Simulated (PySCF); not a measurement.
**Arsenic trifluoride (AsF3): electronic excitations at several levels of theory**

How much do the electronic excitations of Arsenic trifluoride (AsF3) (`F[As](F)F`) depend on the level of theory, and what does each level cost?

Computed with PySCF 2.14.0, with density-fitted response routines of our own, on a single molecule in the gas phase. Atoms count from 0, in the outputs and in this text.

**The experiment to reproduce.**

From NIST CCCBDB Release 22 (SRD 101), experimental dipoles, for the gas: dipole moment 2.59 D.

The runs below are set against these values where they give the same quantity.

### Step 1. The molecule as given

4 atoms, charge 0, multiplicity 1; geometry from: GFN2-xTB. The atoms were then displaced at random by about 0.03 Å, so the start is not that level's minimum.

Bonds of the start (Å): F0–As1 1.72, As1–F2 1.69, As1–F3 1.70.

### Step 2. Relaxing the molecule at PBE0-D3(BJ)/def2-SVP

What the job is given:

```
{"job": {"xc": "PBE0", "basis": "def2-SVP", "d3": "d3bj", "grid": 1, "shake": 0.03, "kind": "geom"}, "charge": 0, "multiplicity": 1}
F     -0.751690    -1.256580    -0.235870
As    -0.014050    -0.009870     0.688910
F      1.382090    -0.121000    -0.265420
F     -0.512600     1.306560    -0.263800
```

Command:

```
> OMP_NUM_THREADS=1 python probes_run.py task.json out
```

The driver reads the jobs from task.json and runs them one after another.

What it wrote:

```text
step   0  E = -2534.39948635  max force = 0.027658
step   1  E = -2534.40433174  max force = 0.007555
step   2  E = -2534.40463390  max force = 0.000784
step   3  E = -2534.40464232  max force = 0.000185
optimisation converged
```

Run time: 6.8 s. Hardware: 1 thread of Arm Neoverse V1, shared host; peak memory 0.3 GiB.

Along the way:

```tsv
step	energy from step 0 (eV)	largest force component (eV/Å)
0	0.0000	1.4222
1	-0.1318	0.3885
2	-0.1401	0.0403
3	-0.1403	0.0095
```

Close pairs (by a distance rule), those that changed most:

```tsv
bond	before (Å)	after (Å)	change (Å)
As1–F2	1.695	1.726	+0.031
As1–F3	1.700	1.725	+0.026
F0–As1	1.719	1.726	+0.007
```

The end geometry stands in the next job.

```tsv
at the end point	value
point group (found at 0.08 Å tolerance)	C3v
rotational constants (GHz, main isotopes)	5.757, 5.743, 4.047
dipole moment (D)	2.52
```

### Step 3. Ultraviolet spectrum: PBE0/aug-cc-pVDZ

What the job is given:

```
{"job": {"kind": "uv", "xc": "PBE0", "basis": "aug-cc-pVDZ"}, "charge": 0, "multiplicity": 1}
F     -0.821429    -1.234859    -0.237311
As     0.021026    -0.015224     0.646061
F      1.503107    -0.148455    -0.227775
F     -0.598954     1.317649    -0.257154
```

Level: TDDFT PBE0/aug-cc-pVDZ, vertical, gas phase, core orbitals frozen in the response.

What it wrote:

```text
coarse grid: 23232 points
cycle   1  E = -2534.8164807482  dE = -3.593e-01  |g| = 8.261e-01  |ddm| = 3.283e+00
cycle   2  E = -2534.5638969457  dE =  2.526e-01  |g| = 1.487e+00  |ddm| = 3.065e+00
cycle   3  E = -2534.9422051889  dE = -3.783e-01  |g| = 3.390e-02  |ddm| = 1.811e+00
cycle   4  E = -2534.9424111238  dE = -2.059e-04  |g| = 1.383e-02  |ddm| = 1.048e-01
cycle   5  E = -2534.9424440443  dE = -3.292e-05  |g| = 7.007e-04  |ddm| = 2.524e-02
cycle   6  E = -2534.9424441800  dE = -1.357e-07  |g| = 5.442e-04  |ddm| = 1.973e-03
final grid: 47888 points
cycle   7  E = -2534.9424138570  dE =  7.258e-10  |g| = 9.154e-04  |ddm| = 2.077e-03
cycle   8  E = -2534.9424135392  dE =  3.178e-07  |g| = 1.652e-03  |ddm| = 2.767e-03
cycle   9  E = -2534.9424140006  dE = -4.614e-07  |g| = 3.600e-05  |ddm| = 1.745e-03
cycle  10  E = -2534.9424140007  dE = -1.860e-10  |g| = 2.030e-05  |ddm| = 8.376e-05
converged SCF energy = -2534.9424140007

Static polarisability (au): isotropic 29.320, principal 26.920 30.507 30.534

Singlet excitations
state   eV       nm        f      main configurations
  1   7.7499    160.0   0.15230   H->L 0.95
  2   7.7571    159.8   0.15234   H->L+1 0.95
  3   8.9041    139.2   0.21433   H->L+2 0.94
  4   9.1185    136.0   0.01503   H-1->L 0.71, H-3->L 0.11, H-2->L+1 0.10
  5   9.1268    135.8   0.01476   H-1->L+1 0.70, H-2->L 0.12, H-3->L+1 0.11
  6   9.2437    134.1   0.00020   H-3->L 0.55, H-2->L+1 0.43
  7   9.2636    133.8   0.01752   H-2->L 0.44, H-3->L+1 0.30, H-1->L+1 0.19
  8   9.2647    133.8   0.01704   H-2->L+1 0.45, H-3->L 0.31, H-1->L 0.17
  9   9.3128    133.1   0.05731   H-3->L+1 0.53, H-2->L 0.38
 10   9.7402    127.3   0.00061   H->L+3 0.99

Triplet excitations (Tamm-Dancoff, eV): 5.9833 5.9914 8.0992 8.6769
```

It took 5.8 s on 1 thread of Arm Neoverse V1, shared host; peak memory 0.44 GiB.

Frontier orbitals and where they lie:

```tsv
orbital	eV	atoms
HOMO−3	-12.25	F2 46 %, F0 42 %, F3 10 %
HOMO−2	-12.25	F3 55 %, F0 23 %, F2 20 %
HOMO−1	-12.05	F3 34 %, F0 33 %, F2 33 %
HOMO	-10.04	As1 50 %, F2 17 %, F0 16 %
LUMO	-1.30	As1 77 %, F3 10 %, F0 7 %
LUMO+1	-1.29	As1 77 %, F2 9 %, F0 8 %
LUMO+2	0.16	As1 79 %, F2 7 %, F0 7 %
```

With each of the 10 states as a Gaussian band of 0.4 eV half-width at 1/e, the curve within the window shown has maxima at 159 nm (ε 12,000), 137 nm (ε 11,000) L/(mol cm). Beyond the last state computed it falls off for lack of states. The curve at chosen wavelengths:

```
 nm  ε (L/mol/cm)
123           141
125           519
127          1452
129          3157
131          5549
133          8191
135         10402
137         11443
139         10862
141          8863
143          6261
145          4010
147          2782
148          2652
150          3389
152          5278
154          7839
156         10330
158         11974
160         12275
162         11219
164          9217
166          6858
168          4656
170          2902
172          1672
```

Ground-state properties from the same run:

```tsv
property	computed	measured
dipole moment (D)	2.52	2.59
polarisability (Å³)	4.34	–
HOMO–LUMO gap (eV)	8.74	–
−ε(HOMO) (eV)	10.04	–
```

Measured: gas; NIST CCCBDB Release 22 (SRD 101), experimental dipoles.

### Step 4. TDDFT and polarisability: PBE0/aug-cc-pVTZ

What the job is given:

```
{"job": {"kind": "uv", "xc": "PBE0", "basis": "aug-cc-pVTZ"}, "charge": 0, "multiplicity": 1}
F     -0.821429    -1.234859    -0.237311
As     0.021026    -0.015224     0.646061
F      1.503107    -0.148455    -0.227775
F     -0.598954     1.317649    -0.257154
```

Level: TDDFT PBE0/aug-cc-pVTZ, vertical, gas phase, core orbitals frozen in the response.

What it wrote:

```text
coarse grid: 23232 points
cycle   1  E = -2534.9494526866  dE = -3.616e-01  |g| = 9.855e-01  |ddm| = 3.521e+00
cycle   2  E = -2534.6189691379  dE =  3.305e-01  |g| = 1.792e+00  |ddm| = 2.306e+00
cycle   3  E = -2535.1010027048  dE = -4.820e-01  |g| = 6.289e-02  |ddm| = 1.441e+00
cycle   4  E = -2535.1014009289  dE = -3.982e-04  |g| = 2.847e-02  |ddm| = 1.060e-01
cycle   5  E = -2535.1014893116  dE = -8.838e-05  |g| = 2.082e-03  |ddm| = 2.746e-02
cycle   6  E = -2535.1014903364  dE = -1.025e-06  |g| = 5.610e-04  |ddm| = 2.901e-03
final grid: 47888 points
cycle   7  E = -2535.1014859582  dE = -2.773e-07  |g| = 7.624e-04  |ddm| = 2.187e-03
cycle   8  E = -2535.1014858042  dE =  1.539e-07  |g| = 1.277e-03  |ddm| = 1.777e-03
cycle   9  E = -2535.1014860418  dE = -2.376e-07  |g| = 8.004e-05  |ddm| = 1.154e-03
cycle  10  E = -2535.1014860425  dE = -7.362e-10  |g| = 3.069e-05  |ddm| = 9.266e-05
converged SCF energy = -2535.1014860425

Static polarisability (au): isotropic 29.968, principal 27.644 31.117 31.142

Singlet excitations
state   eV       nm        f      main configurations
  1   7.7288    160.4   0.15344   H->L 0.95
  2   7.7358    160.3   0.15352   H->L+1 0.95
  3   8.9003    139.3   0.20921   H->L+2 0.94
  4   9.1781    135.1   0.01524   H-1->L 0.73, H-3->L 0.10, H-2->L+1 0.09
  5   9.1864    135.0   0.01500   H-1->L+1 0.71, H-2->L 0.11, H-3->L+1 0.10
  6   9.2992    133.3   0.00020   H-3->L 0.56, H-2->L+1 0.42
  7   9.3175    133.1   0.01550   H-2->L 0.45, H-3->L+1 0.31, H-1->L+1 0.18
  8   9.3186    133.1   0.01513   H-2->L+1 0.46, H-3->L 0.31, H-1->L 0.16
  9   9.3702    132.3   0.04440   H-3->L+1 0.54, H-2->L 0.39
 10   9.5027    130.5   0.01149   H->L+3 0.98

Triplet excitations (Tamm-Dancoff, eV): 5.9658 5.9739 8.1354 8.7435
```

Run time: 15 s. Hardware: 1 thread of Arm Neoverse V1, shared host; peak memory 0.73 GiB.

Key values: HOMO -10.01 eV, LUMO -1.27 eV; lowest singlet 7.73 eV.

### Step 5. TDDFT and polarisability: PBE0/def2-TZVPD

What the job is given:

```
{"job": {"kind": "uv", "xc": "PBE0", "basis": "def2-TZVPD"}, "charge": 0, "multiplicity": 1}
F     -0.821429    -1.234859    -0.237311
As     0.021026    -0.015224     0.646061
F      1.503107    -0.148455    -0.227775
F     -0.598954     1.317649    -0.257154
```

With the program's defaults for keys left out, this is: TDDFT PBE0/def2-TZVPD, vertical, gas phase, core orbitals frozen in the response.

What it wrote:

```text
coarse grid: 23232 points
cycle   1  E = -2534.9153039910  dE = -3.609e-01  |g| = 1.042e+00  |ddm| = 1.670e+00
cycle   2  E = -2534.5627579399  dE =  3.525e-01  |g| = 1.877e+00  |ddm| = 1.367e+00
cycle   3  E = -2535.0742655864  dE = -5.115e-01  |g| = 8.236e-02  |ddm| = 8.454e-01
cycle   4  E = -2535.0748684672  dE = -6.029e-04  |g| = 3.776e-02  |ddm| = 6.532e-02
cycle   5  E = -2535.0750088857  dE = -1.404e-04  |g| = 2.843e-03  |ddm| = 1.608e-02
cycle   6  E = -2535.0750105462  dE = -1.660e-06  |g| = 5.057e-04  |ddm| = 2.041e-03
final grid: 47888 points
cycle   7  E = -2535.0750748382  dE = -2.713e-07  |g| = 4.973e-04  |ddm| = 1.212e-03
cycle   8  E = -2535.0750747840  dE =  5.414e-08  |g| = 7.738e-04  |ddm| = 5.691e-04
cycle   9  E = -2535.0750748723  dE = -8.823e-08  |g| = 9.217e-05  |ddm| = 3.675e-04
cycle  10  E = -2535.0750748735  dE = -1.199e-09  |g| = 7.333e-06  |ddm| = 5.209e-05
cycle  11  E = -2535.0750748735  dE = -9.095e-12  |g| = 3.003e-06  |ddm| = 6.352e-06
converged SCF energy = -2535.0750748735

Static polarisability (au): isotropic 30.091, principal 27.759 31.245 31.269

Singlet excitations
state   eV       nm        f      main configurations
  1   7.7646    159.7   0.15311   H->L 0.95
  2   7.7720    159.5   0.15319   H->L+1 0.95
  3   9.1175    136.0   0.19069   H->L+2 0.83
  4   9.1847    135.0   0.01525   H-1->L 0.72, H-3->L 0.10, H-2->L+1 0.09
  5   9.1930    134.9   0.01506   H-1->L+1 0.71, H-2->L 0.11, H-3->L+1 0.10
  6   9.3039    133.3   0.00019   H-3->L 0.56, H-2->L+1 0.43
  7   9.3246    133.0   0.01587   H-2->L 0.41, H-3->L+1 0.32, H-1->L+1 0.19
  8   9.3254    133.0   0.01539   H-2->L+1 0.45, H-3->L 0.31, H-1->L 0.17
  9   9.3971    131.9   0.09330   H-3->L+1 0.47, H-2->L 0.37, H->L+2 0.11
 10   9.7098    127.7   0.00071   H->L+3 0.95

Triplet excitations (Tamm-Dancoff, eV): 5.9686 5.9766 8.2128 8.7402
```

Wall time 12 s (1 thread of Arm Neoverse V1, shared host); peak memory 0.69 GiB.

In short: HOMO -10.01 eV, LUMO -1.23 eV; lowest singlet 7.76 eV.

### Step 6. Run by run: electronic excitations

Excitations and ground-state properties, with basis size and wall time:

```tsv
run	lowest singlet (eV)	brightest (eV)	f	gap (eV)	α (Å³)	μ (D)	functions	time
PBE0/aug-cc-pVDZ	7.75	8.90	0.214	8.74	4.34	2.52	105	5.8 s
PBE0/aug-cc-pVTZ	7.73	8.90	0.209	8.74	4.44	2.49	197	15 s
PBE0/def2-TZVPD	7.76	9.12	0.191	8.77	4.46	2.48	174	12 s
```

Measured dipole: 2.59 D (gas; NIST CCCBDB Release 22 (SRD 101), experimental dipoles).

### Step 7. Summary of results

| quantity | value |
| --- | --- |
| point group | C3v |
| rotational constants (main isotopes) | 5.76, 5.74, 4.05 GHz |
| lowest singlet (PBE0/aug-cc-pVDZ) | 7.75 eV (160 nm), f = 0.152 |
| brightest single state of those computed | state 3, 8.90 eV, f = 0.214 |
| lowest triplet | 5.98 eV |
| range of the lowest singlet | 7.73 to 7.76 eV |

**Reading.** Single values in the summary come from the first run of each kind that ended normally (PBE0/aug-cc-pVDZ), which need not be the best level. The start was shaken at random, so part of the energy gained undoes that. Relaxing lowered the energy by 0.140 eV in 3 steps; the close pair that moved most is As1–F2, from 1.695 to 1.726 Å. No frequency check was run at this level, so the end point may be a saddle. The lowest singlet, at 7.75 eV, is HOMO→LUMO 0.95 and is bright; of the 10 states computed, the strongest absorption comes from states 1 to 2 together at 7.76 eV. The lowest triplet lies 1.77 eV below the lowest singlet (triplets in Tamm-Dancoff, singlets in full TDDFT). The dipole moment, 2.52 D, compares with 2.59 D measured. The lowest singlet runs from 7.73 eV (PBE0/aug-cc-pVTZ) to 7.76 eV (PBE0/def2-TZVPD), while the orbital gap spans 8.74 to 8.77 eV. The lowest state need not be the same one in every run. For the measured dipole, PBE0/aug-cc-pVDZ misses least (0.07 D, 5.8 s) and PBE0/def2-TZVPD most (0.11 D, 12 s). One molecule ranks no method: errors cancel, and vibration and temperature are missing from all runs.
